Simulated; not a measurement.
# Sb in [Kr] 4d10 5s2 5p3: an all-electron calculation

What are the levels of neutral antimony, how large are its shells, and how does its energy divide?

Method: Dirac Kohn-Sham, BP86, spin-unpolarised, spherical densities, finite nucleus; open shells fill j = l - 1/2 first. Code: a radial shooting solver on a logarithmic mesh, Libxc functionals.

### 1 Starting point

| Property | Result |
| --- | --- |
| element | antimony (Z = 51) |
| charge | 0 |
| electrons | 51 |
| configuration | [Kr] 4d10 5s2 5p3 |
| nuclear rms radius | 4.6802 fm |

### 2 The calculation

Input:

```text
Z 51
configuration [Kr] 4d10 5s2 5p3
relativity Dirac
functional b88,p86
spin unpolarised
j_filling energy
nucleus finite rms 4.6802 fm
c 137.035999084
```

What does the calculation give?

As calculated:

```
                        quantity                   value
                    total energy     -6484.49400 hartree
exchange-correlation share of it                  2.65 %
                            −T/E                  1.0552
          highest occupied level        5p3/2, -4.644 eV
    most extended occupied level  5p3/2, <r> = 2.97 bohr
 radius at density 0.001 e/bohr³               4.68 bohr
    maxima of the radial density                       4
         ionisation energy, NIST         8.608 (exp.) eV
```

What this shows: 5 principal shells are occupied and 4 maxima appear in the radial density; where shells overlap, one shows as a shoulder or not at all. Relativity lifts −T/E to 1.055. The top level binds by 4.644 eV, 54 % of the NIST ionisation energy of 8.608 eV; the potential of a semilocal functional falls off too fast, so its top eigenvalue is too shallow. Spin polarisation and multiplet splitting are left out.

**Sources of the measured values.**

NIST reports: ionisation energy of Sb 8.60839 eV.

Cost: the run behind this took 0.13 s of wall time on one thread (processor not recorded).
